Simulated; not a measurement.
# Al3Ni2: other elements on the same sites

An exercise on one series of results from a longer session: the logs are not shown, and one member is left open.

Program: an electronic-structure code. Level of theory: DFT r2SCAN, scalar-relativistic, plane waves, PAW. These are calculated values, not measurements.

1 further run of the same task is left out (set aside as unsound or not needed).

### Starting point

Symmetry: P-3m1, No. 164, trigonal system. Conventional cell: a = 4.007 Å, b = 4.007 Å, c = 4.862 Å, α = 90.00°, β = 90.00°, γ = 120.00°. Al (site symmetry -3m) has 6 Ni at 2.42 Å as nearest neighbours. Al (site symmetry 3m) is surrounded by 5 Ni at 2.42 to 2.52 Å and 3 Al at 2.73 Å. Ni (site symmetry 3m) is surrounded by 8 Al at 2.42 to 2.52 Å and 3 Ni at 2.72 Å.

As a file:

```
CELL_PARAMETERS angstrom
4.00672 0.00000 0.00000
-2.00336 3.46992 0.00000
0.00000 0.00000 4.86153
ATOMIC_POSITIONS crystal
Al 0.00000 0.00000 0.00000
Al 0.33333 0.66667 0.64844
Al 0.66667 0.33333 0.35156
Ni 0.33333 0.66667 0.14621
Ni 0.66667 0.33333 0.85379
```

It goes back to an entry of the Materials Project, which need not be the stable form.

This cell was relaxed beforehand with the same method: volume 13.52 Å³/atom, gap on the mesh none (metal).

The first run:

input.yaml

```yaml
crystal:
  lattice:
    - [4.019781441, 0.0, 0.0]
    - [-2.0098907205, 3.4812328456, 0.0]
    - [0.0, 0.0, 4.8773733804]
  atoms:
    - { symbol: Ga, position: [0.0, 0.0, 0.0] }
    - { symbol: Ga, position: [0.3333333333, 0.6666666667, 0.6484376367] }
    - { symbol: Ga, position: [0.6666666667, 0.3333333333, 0.3515623633] }
    - { symbol: Ni, position: [0.3333333333, 0.6666666667, 0.1462123368], spin: 2.0 }
    - { symbol: Ni, position: [0.6666666667, 0.3333333333, 0.8537876632], spin: 2.0 }
basis:
  ecutwfc: 500
kpoints:
  mp_grid: { grid: [6, 6, 4] }
hamiltonian:
  xc: r2scan
scf:
  occupations: { method: gaussian, width: 0.1 }
  lower_state_search: "off"
output:
  forces: true
  stress: true
  eigenvalues: true
  populations: true
magnetization:
  spin_polarized: true
```

Launch:

```console
$ dft run input.yaml --threads 1 --pin off --max-ram 2560MiB --backend cpu --events-out ev --progress --plain --runs-dir out
```

Steps of the session up to this table: A first look at the start (Ga3Ni2); Relaxing cell and atoms (Ga3Ni2).

One table of the session follows, with a row left open; its other results are not shown here.

| swap | volume (Å³/atom) | a (Å) | b (Å) | c (Å) | ΔH_f (eV/atom) |
| --- | --- | --- | --- | --- | --- |
| none | 13.52 | 4.007 | 4.007 | 4.862 | -0.641 |
| Ni → Pd | 15.90 | 4.218 | 4.218 | 5.158 | -0.805 |
| Al → B, Ni → Pt | 10.83 | 3.163 | 3.163 | 6.252 | 0.215 |
| Al → Ga | ? | ? | ? | ? | ? |

Estimate the missing values for Al → Ga.

The run gave: volume (Å³/atom): 13.58; a (Å): 4.018; b (Å): 4.018; c (Å): 4.856; ΔH_f (eV/atom): -0.428. In the column «volume (Å³/atom)» it lies between none (13.52) and Ni → Pd (15.90).

Lengths are those of the computed cell. Formation energies count from the elements' standard states in the same functional (gases as molecules), at zero temperature and without zero-point motion. Rows of earlier swaps come from the sessions before.

To keep in mind: Some runs ended without the moments they were started with. Warnings in the runs' records: seeded moment not kept, stability check not made.

Wall time of the runs with 5 atoms in the input: r2SCAN single point, 87 s; r2SCAN cell relaxation (4 runs), 2.6 to 6.9 min each. They ran on one thread of Arm Neoverse V1 or Intel Xeon at 2.5 GHz (Skylake/Cascade Lake). The times give a sense of scale, and aren't a controlled comparison. The hosts were shared, so the times are rough. The program was a development build.
